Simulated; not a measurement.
# BAs+ (quartet): one geometry, many settings at distance B1–As2 = 5.234 Å

Aim: run BAs+ (quartet) at one geometry under a spread of methods and options, and see what each costs and gives.

Computed with an electronic-structure code, Gaussian basis. Level: the settings change from run to run.

19 further runs of the same task are left out: 14 that didn't finish, 5 set aside as unsound or not needed.

## 1. The geometry

The geometry derives from a PBE0/def2-TZVP stationary point (not a proven minimum). One bond is set to the value named and the two fragments are kept rigid. No spin-orbit coupling is included. The filled d shell of As may be among the frozen orbitals whatever the setting's name suggests; the logs give the count.

2 atoms, charge 1, spin multiplicity 4.

Atoms are counted from 1 here; the program's logs count them from 0.

No contacts short enough for the rule that draws bonds.

## 2. HF/def2-mTZVP

File in.yaml:

```yaml
crystal:
  periodic: [false, false, false]
  atoms:
    - {symbol: B, position_ang: [0.000000, 0.000000, 0.000000]}
    - {symbol: As, position_ang: [0.000000, 0.000000, 5.234000]}
basis:
  gaussian: {orbitals: def2-mTZVP}
total_charge: 1
magnetization: {spin_polarized: true, initial_magnetization: 3}
hamiltonian: {xc: hf}
output: {forces: true, orbitals: {seedname: orbitals}}
```

Command:

```sh
> dft run in.yaml --threads 1 --pin off --events-out ev --progress --plain --max-ram 2393MiB
```

What it wrote:

```text
Functional definition: HF
  name "HF"
  cite "Fock, Z. Phys. 61, 126 (1930) doi:10.1007/BF01340294"
  parent pbe
  exchange = exact_x
  correlation = 0
546 factors; integrals over basis functions are off by at most 3.6e-4 eV
mean field evaluation 1: about -61454.5638 eV, gradient 9.2e0 eV
mean field evaluation 2: about -61454.5640 eV, gradient 9.2e0 eV
mean field evaluation 4: about -61455.0379 eV, gradient 8.4e-1 eV
mean field evaluation 8: about -61455.0461 eV, gradient 9.6e-4 eV
mean field evaluation 16: about -61455.0219 eV, gradient 3.1e-1 eV
mean field evaluation 32: about -61454.7524 eV, gradient 1.9e0 eV
mean field evaluation 64: about -61441.0969 eV, gradient 1.2e1 eV
mean field -61455.04613531 eV, -2258.4312897461 hartree, gradient 1.0e-5 eV, S^2 3.751074; 0 other end points of the search recorded, 0 dependent functions left out
the calculation of the forces begins
reference -61455.04613531 eV, -2258.4312897461 hartree; 20, 17 occupied and 35, 38 virtual orbitals, 546 factors
Total energy: -61455.04613531 eV, -2258.4312897461 hartree
Atom 0 at     0.000000     0.000000     0.000000 Å, force     0.000000    -0.000000     0.040767 eV/Å
Atom 1 at     0.000000     0.000000     5.234000 Å, force     0.000000    -0.000000    -0.040767 eV/Å
Dipole moment:     0.000000     0.000000    -4.421320 e Å
```

Wall time 1.3 s (1 thread of Arm Neoverse V1, shared host).

From the report: ⟨S²⟩ of the determinant 3.751 (pure quartet: 3.75).

## 3. BCCD(T) on UHF/def2-SVP

File in.yaml:

```yaml
crystal:
  periodic: [false, false, false]
  atoms:
    - {symbol: B, position_ang: [0.000000, 0.000000, 0.000000]}
    - {symbol: As, position_ang: [0.000000, 0.000000, 5.234000]}
basis:
  gaussian: {orbitals: def2-SVP}
total_charge: 1
magnetization: {spin_polarized: true, initial_magnetization: 3}
correlation: {method: bccd_t, electrons: valence}
scf: {lower_state_search: light}
output: {forces: true}
```

The command is unchanged.

What it wrote:

```text
Functional definition: HF
  name "HF"
  cite "Fock, Z. Phys. 61, 126 (1930) doi:10.1007/BF01340294"
  parent pbe
  exchange = exact_x
  correlation = 0
460 factors; integrals over basis functions are off by at most 2.7e-4 eV
mean field evaluation 1: about -61446.0843 eV, gradient 8.5e0 eV
mean field evaluation 2: about -61446.0865 eV, gradient 8.5e0 eV
mean field evaluation 4: about -61446.5738 eV, gradient 7.4e-1 eV
mean field evaluation 8: about -61446.5816 eV, gradient 5.2e-3 eV
mean field evaluation 16: about -61446.5817 eV, gradient 3.6e-6 eV
mean field evaluation 32: about -61446.5816 eV, gradient 5.2e-3 eV
mean field evaluation 64: about -61446.5797 eV, gradient 5.5e-2 eV
mean field evaluation 96: about -61440.9278 eV, gradient 1.3e1 eV
mean field evaluation 128: about -61445.2953 eV, gradient 5.1e-3 eV
mean field evaluation 160: about -61445.2020 eV, gradient 9.3e-3 eV
mean field evaluation 192: about -61445.2010 eV, gradient 1.6e-3 eV
mean field evaluation 224: about -61445.2019 eV, gradient 7.3e-3 eV
mean field evaluation 256: about -61442.7931 eV, gradient 8.1e-2 eV
mean field evaluation 288: about -61444.7424 eV, gradient 6.8e0 eV
mean field -61446.58165416 eV, -2258.1202258013 hartree, gradient 5.0e-7 eV, S^2 3.753720; 12 other end points of the search recorded, 0 dependent functions left out
determinant -61446.58165416 eV, -2258.1202258013 hartree, with singles and doubles -61453.17267330 eV, -2258.3624412874 hartree
determinant -61445.29533564 eV, -2258.0729544678 hartree, with singles and doubles -61451.50320382 eV, -2258.3010894154 hartree
determinant -61445.25384474 eV, -2258.0714297053 hartree, with singles and doubles -61451.65390405 eV, -2258.3066275467 hartree
determinant -61445.20198297 eV, -2258.0695238205 hartree, with singles and doubles -61451.38483841 eV, -2258.2967395670 hartree
determinant -61445.20186721 eV, -2258.0695195662 hartree, with singles and doubles -61451.40849903 eV, -2258.2976090788 hartree
determinant -61445.20098181 eV, -2258.0694870284 hartree, with singles and doubles -61451.40919680 eV, -2258.2976347211 hartree
10 core orbitals not correlated: weight in the atoms' cores, before any rotation towards them, 1.000 or more for the frozen orbitals, at most 0.000 for the correlated occupied ones
reference -61446.58165416 eV, -2258.1202258013 hartree; 10, 7 occupied and 26, 29 virtual orbitals, 460 factors
second order -5.72427501 eV of doubles, -0.00000000 eV of singles
cycle   1  -6.58456695 eV  change    6.5e-3 eV  update   3.9e-3
cycle   2  -6.58078989 eV  change    3.8e-3 eV  update   2.4e-3
cycle   3  -6.58053571 eV  change    2.5e-4 eV  update   1.8e-3
cycle   4  -6.58054203 eV  change   -6.3e-6 eV  update   1.3e-3
cycle   5  -6.58004556 eV  change    5.0e-4 eV  update   2.4e-4
cycle   6  -6.58042039 eV  change   -3.7e-4 eV  update   6.7e-5
cycle   7  -6.58052218 eV  change   -1.0e-4 eV  update   3.9e-5
cycle   8  -6.58057424 eV  change   -5.2e-5 eV  update   2.1e-5
cycle   9  -6.58057807 eV  change   -3.8e-6 eV  update   9.5e-6
cycle  10  -6.58058020 eV  change   -2.1e-6 eV  update   6.3e-6
cycle  11  -6.58057329 eV  change    6.9e-6 eV  update   4.4e-6
cycle  12  -6.58056959 eV  change    3.7e-6 eV  update   1.9e-6
cycle  13  -6.58057125 eV  change   -1.7e-6 eV  update   7.0e-7
cycle  14  -6.58057218 eV  change   -9.3e-7 eV  update   5.1e-7
cycle  15  -6.58057235 eV  change   -1.7e-7 eV  update   2.5e-7
cycle  16  -6.58057235 eV  change    1.6e-9 eV  update   8.4e-8
cycle  17  -6.58057235 eV  change    4.0e-9 eV  update   5.0e-8
cycle  18  -6.58057233 eV  change    1.9e-8 eV  update   2.8e-8
perturbative correction -0.11507363 eV, -0.0042288781 hartree
the calculation of the forces begins
Total energy: -61453.27730012 eV, -2258.3662862520 hartree
Atom 0 at     0.000000     0.000000     0.000000 Å, force    -0.000000    -0.000000     0.051752 eV/Å
Atom 1 at     0.000000     0.000000     5.234000 Å, force     0.000000     0.000000    -0.051752 eV/Å
Dipole moment:    -0.000000     0.000000    -4.415980 e Å
```

It took 11 s on 1 thread of Arm Neoverse V1, shared host.

From the report: ⟨S²⟩ of the determinant 3.754 (pure quartet: 3.75); correlation -6.6956 eV; largest double amplitude 0.16.

## 4. BCCD on UHF/cc-pVDZ

File in.yaml:

```yaml
crystal:
  periodic: [false, false, false]
  atoms:
    - {symbol: B, position_ang: [0.000000, 0.000000, 0.000000]}
    - {symbol: As, position_ang: [0.000000, 0.000000, 5.234000]}
basis:
  gaussian: {orbitals: cc-pVDZ}
total_charge: 1
magnetization: {spin_polarized: true, initial_magnetization: 3}
correlation: {method: bccd, electrons: outside_noble_gas, diis_vectors: 4}
accuracy: high
```

Same command.

What it wrote:

```text
Functional definition: HF
  name "HF"
  cite "Fock, Z. Phys. 61, 126 (1930) doi:10.1007/BF01340294"
  parent pbe
  exchange = exact_x
  correlation = 0
698 factors; integrals over basis functions are off by at most 4.7e-9 eV
mean field evaluation 1: about -61453.8131 eV, gradient 7.4e0 eV
mean field evaluation 2: about -61453.8226 eV, gradient 7.3e0 eV
mean field evaluation 4: about -61454.2627 eV, gradient 4.6e-1 eV
mean field evaluation 8: about -61454.2667 eV, gradient 2.1e-3 eV
mean field evaluation 16: about -61454.2667 eV, gradient 1.5e-6 eV
mean field evaluation 32: about -61454.2643 eV, gradient 6.5e-2 eV
mean field evaluation 64: about -61454.2642 eV, gradient 6.8e-2 eV
mean field evaluation 96: about -61452.8667 eV, gradient 1.3e-2 eV
mean field evaluation 128: about -61452.8051 eV, gradient 2.0e-4 eV
mean field evaluation 160: about -61452.7207 eV, gradient 2.7e0 eV
mean field evaluation 192: about -61452.9013 eV, gradient 1.1e0 eV
mean field evaluation 224: about -61452.8980 eV, gradient 3.1e-3 eV
mean field -61454.26673632 eV, -2258.4026473615 hartree, gradient 6.8e-8 eV, S^2 3.750841; 11 other end points of the search recorded, 0 dependent functions left out
determinant -61454.26673632 eV, -2258.4026473615 hartree, with singles and doubles -61457.75324391 eV, -2258.5307741523 hartree
determinant -61452.89803128 eV, -2258.3523483793 hartree, with singles and doubles -61456.10819209 eV, -2258.4703196130 hartree
determinant -61452.86670274 eV, -2258.3511970766 hartree, with singles and doubles -61456.23442837 eV, -2258.4749587108 hartree
determinant -61452.80509016 eV, -2258.3489328559 hartree, with singles and doubles -61456.00292095 eV, -2258.4664509699 hartree
determinant -61452.80369546 eV, -2258.3488816016 hartree, with singles and doubles -61456.01698096 eV, -2258.4669676658 hartree
determinant -61452.80350214 eV, -2258.3488744973 hartree, with singles and doubles -61456.01467994 eV, -2258.4668831050 hartree
15 core orbitals not correlated: weight in the atoms' cores, before any rotation towards them, 1.000 or more for the frozen orbitals, at most 0.000 for the correlated occupied ones
reference -61454.26673632 eV, -2258.4026473615 hartree; 5, 2 occupied and 21, 24 virtual orbitals, 698 factors
second order -2.37556590 eV of doubles, -0.00000000 eV of singles
cycle   1  -3.48640135 eV  change    1.1e-4 eV  update   1.0e-3
cycle   2  -3.48570041 eV  change    7.0e-4 eV  update   5.5e-4
cycle   3  -3.48531436 eV  change    3.9e-4 eV  update   4.0e-4
cycle   4  -3.48494176 eV  change    3.7e-4 eV  update   3.0e-4
cycle   5  -3.48508105 eV  change   -1.4e-4 eV  update   8.9e-5
cycle   6  -3.48516745 eV  change   -8.6e-5 eV  update   5.1e-5
cycle   7  -3.48523233 eV  change   -6.5e-5 eV  update   2.2e-5
cycle   8  -3.48524429 eV  change   -1.2e-5 eV  update   1.0e-5
cycle   9  -3.48524972 eV  change   -5.4e-6 eV  update   6.6e-6
cycle  10  -3.48524777 eV  change    2.0e-6 eV  update   4.4e-6
cycle  11  -3.48524452 eV  change    3.3e-6 eV  update   3.1e-6
cycle  12  -3.48524279 eV  change    1.7e-6 eV  update   1.8e-6
cycle  13  -3.48524109 eV  change    1.7e-6 eV  update   1.3e-6
cycle  14  -3.48524078 eV  change    3.2e-7 eV  update   6.3e-7
cycle  15  -3.48524056 eV  change    2.2e-7 eV  update   3.9e-7
cycle  16  -3.48524054 eV  change    1.7e-8 eV  update   2.4e-7
cycle  17  -3.48524061 eV  change   -7.5e-8 eV  update   1.5e-7
cycle  18  -3.48524064 eV  change   -3.0e-8 eV  update   8.9e-8
cycle  19  -3.48524070 eV  change   -5.2e-8 eV  update   6.7e-8
cycle  20  -3.48524066 eV  change    3.7e-8 eV  update   4.9e-8
cycle  21  -3.48524069 eV  change   -2.8e-8 eV  update   4.0e-8
cycle  22  -3.48524066 eV  change    2.6e-8 eV  update   2.9e-8
cycle  23  -3.48524037 eV  change    2.9e-7 eV  update   6.6e-8
cycle  24  -3.48524027 eV  change    1.1e-7 eV  update   3.5e-8
cycle  25  -3.48524025 eV  change    1.5e-8 eV  update   2.2e-8
cycle  26  -3.48524024 eV  change    1.3e-8 eV  update   1.2e-8
cycle  27  -3.48524023 eV  change    6.6e-9 eV  update   8.1e-9
cycle  28  -3.48524024 eV  change   -1.5e-9 eV  update   2.3e-9
cycle  29  -3.48524024 eV  change   8.2e-11 eV  update   1.3e-9
cycle  30  -3.48524024 eV  change  -3.0e-10 eV  update  7.8e-10
Total energy: -61457.75197655 eV, -2258.5307275778 hartree
```

Wall time 4.7 s (1 thread of Arm Neoverse V1, shared host).

From the report: ⟨S²⟩ of the determinant 3.751 (pure quartet: 3.75); correlation -3.4852 eV; largest double amplitude 0.15.

## 5. BCCD(T) on UHF/def2-SVP

File in.yaml:

```yaml
crystal:
  periodic: [false, false, false]
  atoms:
    - {symbol: B, position_ang: [0.000000, 0.000000, 0.000000]}
    - {symbol: As, position_ang: [0.000000, 0.000000, 5.234000]}
basis:
  gaussian: {orbitals: def2-SVP}
total_charge: 1
magnetization: {spin_polarized: true, initial_magnetization: 3}
correlation: {method: bccd_t, electrons: valence}
accuracy: high
scf: {lower_state_search: full}
```

Same command.

What it wrote:

```text
Functional definition: HF
  name "HF"
  cite "Fock, Z. Phys. 61, 126 (1930) doi:10.1007/BF01340294"
  parent pbe
  exchange = exact_x
  correlation = 0
703 factors; integrals over basis functions are off by at most 4.7e-9 eV
mean field evaluation 1: about -61446.0806 eV, gradient 8.5e0 eV
mean field evaluation 2: about -61446.0866 eV, gradient 8.5e0 eV
mean field evaluation 4: about -61446.5745 eV, gradient 7.4e-1 eV
mean field evaluation 8: about -61446.5816 eV, gradient 4.5e-3 eV
mean field evaluation 16: about -61446.5817 eV, gradient 1.3e-8 eV
mean field evaluation 32: about -61446.5816 eV, gradient 5.2e-3 eV
mean field evaluation 64: about -61446.4084 eV, gradient 1.4e0 eV
mean field evaluation 96: about -61446.5817 eV, gradient 1.3e-4 eV
mean field evaluation 128: about -61445.3478 eV, gradient 3.5e-1 eV
mean field evaluation 160: about -61445.2041 eV, gradient 5.3e-2 eV
mean field evaluation 192: about -61445.2010 eV, gradient 2.3e-3 eV
mean field evaluation 224: about -61445.2954 eV, gradient 3.6e-4 eV
mean field -61446.58165258 eV, -2258.1202257434 hartree, gradient 5.0e-8 eV, S^2 3.753724; 12 other end points of the search recorded, 0 dependent functions left out
determinant -61446.58165258 eV, -2258.1202257434 hartree, with singles and doubles -61453.17274765 eV, -2258.3624440195 hartree
determinant -61445.29537711 eV, -2258.0729559919 hartree, with singles and doubles -61451.50327001 eV, -2258.3010918481 hartree
determinant -61445.25387094 eV, -2258.0714306681 hartree, with singles and doubles -61451.65396531 eV, -2258.3066297980 hartree
determinant -61445.20200635 eV, -2258.0695246796 hartree, with singles and doubles -61451.38490011 eV, -2258.2967418344 hartree
determinant -61445.20188621 eV, -2258.0695202647 hartree, with singles and doubles -61451.40854510 eV, -2258.2976107717 hartree
determinant -61445.20100553 eV, -2258.0694879000 hartree, with singles and doubles -61451.40965645 eV, -2258.2976516130 hartree
10 core orbitals not correlated: weight in the atoms' cores, before any rotation towards them, 1.000 or more for the frozen orbitals, at most 0.000 for the correlated occupied ones
reference -61446.58165258 eV, -2258.1202257434 hartree; 10, 7 occupied and 26, 29 virtual orbitals, 703 factors
second order -5.72433473 eV of doubles, -0.00000000 eV of singles
cycle   1  -6.58464448 eV  change    6.5e-3 eV  update   3.9e-3
cycle   2  -6.58086681 eV  change    3.8e-3 eV  update   2.4e-3
cycle   3  -6.58061076 eV  change    2.6e-4 eV  update   1.8e-3
cycle   4  -6.58061751 eV  change   -6.8e-6 eV  update   1.3e-3
cycle   5  -6.58012145 eV  change    5.0e-4 eV  update   2.4e-4
cycle   6  -6.58049643 eV  change   -3.7e-4 eV  update   6.7e-5
cycle   7  -6.58059855 eV  change   -1.0e-4 eV  update   3.9e-5
cycle   8  -6.58065066 eV  change   -5.2e-5 eV  update   2.1e-5
cycle   9  -6.58065427 eV  change   -3.6e-6 eV  update   9.5e-6
cycle  10  -6.58065629 eV  change   -2.0e-6 eV  update   6.3e-6
cycle  11  -6.58064954 eV  change    6.7e-6 eV  update   4.5e-6
cycle  12  -6.58064601 eV  change    3.5e-6 eV  update   1.9e-6
cycle  13  -6.58064758 eV  change   -1.6e-6 eV  update   7.1e-7
cycle  14  -6.58064846 eV  change   -8.8e-7 eV  update   5.1e-7
cycle  15  -6.58064857 eV  change   -1.1e-7 eV  update   2.4e-7
cycle  16  -6.58064858 eV  change   -4.8e-9 eV  update   8.0e-8
cycle  17  -6.58064865 eV  change   -7.9e-8 eV  update   4.6e-8
cycle  18  -6.58064863 eV  change    2.0e-8 eV  update   2.9e-8
cycle  19  -6.58064847 eV  change    1.7e-7 eV  update   9.6e-8
cycle  20  -6.58064838 eV  change    8.6e-8 eV  update   5.2e-8
cycle  21  -6.58064835 eV  change    3.1e-8 eV  update   2.0e-8
cycle  22  -6.58064835 eV  change   -2.8e-9 eV  update   1.0e-8
cycle  23  -6.58064835 eV  change    1.7e-9 eV  update   4.1e-9
cycle  24  -6.58064835 eV  change  -9.4e-10 eV  update   2.3e-9
cycle  25  -6.58064835 eV  change   -1.1e-9 eV  update   1.5e-9
perturbative correction -0.11507386 eV, -0.0042288863 hartree
Total energy: -61453.27737479 eV, -2258.3662889962 hartree
```

Run time: 8.5 s. Hardware: 1 thread of Arm Neoverse V1, shared host.

From the report: ⟨S²⟩ of the determinant 3.754 (pure quartet: 3.75); correlation -6.6957 eV; largest double amplitude 0.16.

## 6. CCSD/cc-pVDZ

File in.yaml:

```yaml
crystal:
  periodic: [false, false, false]
  atoms:
    - {symbol: B, position_ang: [0.000000, 0.000000, 0.000000]}
    - {symbol: As, position_ang: [0.000000, 0.000000, 5.234000]}
basis:
  gaussian: {orbitals: cc-pVDZ, point_charges: [{charge: -0.50, position_ang: [3.501, -0.056, -0.330]}]}
total_charge: 1
magnetization: {spin_polarized: true, initial_magnetization: 3}
hamiltonian: {xc: {name: r2SCAN}}
correlation: {method: ccsd, electrons: outside_noble_gas}
output: {forces: true}
```

Same command.

What it wrote:

```text
Functional definition: r2SCAN
  name "r2SCAN"
  cite "Furness, Kaplan, Ning, Perdew & Sun, J. Phys. Chem. Lett. 11, 8208 (2020) doi:10.1021/acs.jpclett.0c02405"
  cite "Furness, Kaplan, Ning, Perdew & Sun, J. Phys. Chem. Lett. 11, 9248 (2020) doi:10.1021/acs.jpclett.0c03077"
  parent r2scan
  parameter k0 = 0.174
  parameter k1 = 0.065
  parameter a1 = 4.9479
  exchange = r2scan_x(k0 = k0, k1 = k1, a1 = a1)
  correlation = r2scan_c
462 factors; integrals over basis functions are off by at most 3.3e-4 eV
mean field evaluation 1: about -61501.2990 eV, gradient 9.4e0 eV
mean field evaluation 2: about -61501.2971 eV, gradient 9.4e0 eV
mean field evaluation 4: about -61501.9614 eV, gradient 3.8e0 eV
mean field evaluation 8: about -61501.9613 eV, gradient 3.8e0 eV
mean field evaluation 16: about -61502.5985 eV, gradient 2.4e-3 eV
mean field evaluation 32: about -61495.4152 eV, gradient 1.7e1 eV
mean field evaluation 64: about -61502.5984 eV, gradient 4.4e-2 eV
mean field evaluation 96: about -61502.4121 eV, gradient 2.3e0 eV
mean field evaluation 128: about -61502.5808 eV, gradient 8.6e-2 eV
mean field evaluation 160: about -61438.4417 eV, gradient 3.3e1 eV
mean field -61502.59847160 eV, -2260.1788058727 hartree, gradient 1.1e-7 eV, S^2 3.751730; 9 other end points of the search recorded, 0 dependent functions left out
15 core orbitals not correlated: weight in the atoms' cores, before any rotation towards them, 1.000 or more for the frozen orbitals, at most 0.000 for the correlated occupied ones
reference -61455.24615424 eV, -2258.4386403063 hartree; 5, 2 occupied and 21, 24 virtual orbitals, 462 factors
second order -2.52856050 eV of doubles, -0.42881688 eV of singles
cycle   1  -3.07123277 eV  change   -9.6e-1 eV  update   1.2e-1
cycle   2  -3.53456341 eV  change   -4.6e-1 eV  update   8.1e-2
cycle   3  -3.78744915 eV  change   -2.5e-1 eV  update   6.3e-2
cycle   4  -3.94261936 eV  change   -1.6e-1 eV  update   5.1e-2
cycle   5  -4.46996799 eV  change   -5.3e-1 eV  update   4.3e-2
cycle   6  -4.30067298 eV  change    1.7e-1 eV  update   1.2e-2
cycle   7  -4.34834415 eV  change   -4.8e-2 eV  update   1.2e-2
cycle   8  -4.38666371 eV  change   -3.8e-2 eV  update   5.9e-3
cycle   9  -4.38318248 eV  change    3.5e-3 eV  update   5.9e-4
cycle  10  -4.38512688 eV  change   -1.9e-3 eV  update   2.6e-4
cycle  11  -4.38438903 eV  change    7.4e-4 eV  update   1.5e-4
cycle  12  -4.38412462 eV  change    2.6e-4 eV  update   4.8e-5
cycle  13  -4.38426390 eV  change   -1.4e-4 eV  update   3.6e-5
cycle  14  -4.38430922 eV  change   -4.5e-5 eV  update   1.6e-5
cycle  15  -4.38431518 eV  change   -6.0e-6 eV  update   4.8e-6
cycle  16  -4.38431977 eV  change   -4.6e-6 eV  update   2.3e-6
cycle  17  -4.38432321 eV  change   -3.4e-6 eV  update   1.4e-6
cycle  18  -4.38432281 eV  change    4.0e-7 eV  update   7.2e-7
cycle  19  -4.38432133 eV  change    1.5e-6 eV  update   2.8e-7
cycle  20  -4.38432152 eV  change   -1.9e-7 eV  update   1.4e-7
cycle  21  -4.38432155 eV  change   -2.9e-8 eV  update   5.9e-8
cycle  22  -4.38432161 eV  change   -6.4e-8 eV  update   1.1e-7
cycle  23  -4.38432171 eV  change   -1.0e-7 eV  update   6.6e-8
cycle  24  -4.38432167 eV  change    4.5e-8 eV  update   2.4e-8
cycle  25  -4.38432164 eV  change    2.6e-8 eV  update   1.0e-8
WARN: these amplitudes may be one of several solutions (largest doubles amplitude 0.17, level shift 7.05 eV)
the calculation of the forces begins
Total energy: -61459.63047588 eV, -2258.5997611549 hartree
Atom 0 at     0.000000     0.000000     0.000000 Å, force     0.596296    -0.009538    -0.031156 eV/Å
Atom 1 at     0.000000     0.000000     5.234000 Å, force    -0.000495     0.000008    -0.024264 eV/Å
Dipole moment:     0.069518    -0.001112    -4.475833 e Å
```

It took 20 s on 1 thread of Arm Neoverse V1, shared host.

From the report: ⟨S²⟩ of the determinant 3.752 (pure quartet: 3.75); correlation -4.3843 eV; T1 0.157; largest double amplitude 0.17. The orbitals are Kohn-Sham ones, so correlation energy and T1 don't compare with those on Hartree-Fock orbitals. The report flags that the cluster equations may have other roots.

(Part 1 of 2 ends here.)
